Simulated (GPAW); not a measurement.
InSb3:

```xyz
4
Lattice="4.8064 0.0000 0.0000 0.0000 4.8064 0.0000 0.0000 0.0000 4.8064" Properties=species:S:1:pos:R:3 pbc="T T T"
Sb    2.4032    2.4032    0.0000
Sb    0.0000    2.4032    2.4032
Sb    2.4032    0.0000    2.4032
In    0.0000    0.0000    0.0000
```

The cell comes from a database or a generator and needn't be the stable form of this composition.

- Program: GPAW 26.7.0
- Task: relaxation of cell and atoms
- Functional: PBEsol
- Dispersion: D3(BJ)
- Potentials or basis: PAW data sets generated in the run's folder for this functional
- Cutoff: 600 eV
- Basis: pw
- k mesh: 5 × 5 × 5
- Occupations: fermi-dirac, width 0.05 eV
- Spin: no spin polarisation

At the start: pressure -5.5 GPa; volume 27.76 Å³/atom.

Question: Where does the relaxation end?

Answer: Over 4 steps the energy falls by 50.0 meV/atom and the volume is 25.14 Å³/atom (-9.4 %); space group Pm-3m (No. 221, to 0.05 Å).

The path:
```csv
step,energy change (eV),largest force (eV/Å),pressure (GPa),volume (Å³)
1,0.0000,0.0000,-5.51,111.03
2,-0.0374,0.0000,-5.07,109.90
3,-0.1948,0.0000,1.04,98.94
4,-0.2000,0.0000,-0.12,100.57
```

Final structure:
```
Sb In
1.0
     4.65046    0.00000    0.00000
     0.00000    4.65046    0.00000
     0.00000    0.00000    4.65046
Sb In
3 1
Direct
  0.50000 0.50000 0.00000
  0.00000 0.50000 0.50000
  0.50000 0.00000 0.50000
  0.00000 0.00000 0.00000
```

Caveat: the real-space grid changes only in steps as the cell moves; pairwise dispersion overbinds metals, which lowers pressure and volume.

Timing: the PBEsol+D3(BJ) cell relaxation behind this (4 atoms in its input) took 99 s on one thread of Arm Neoverse V2. The host was shared with other jobs, which can slow a run.
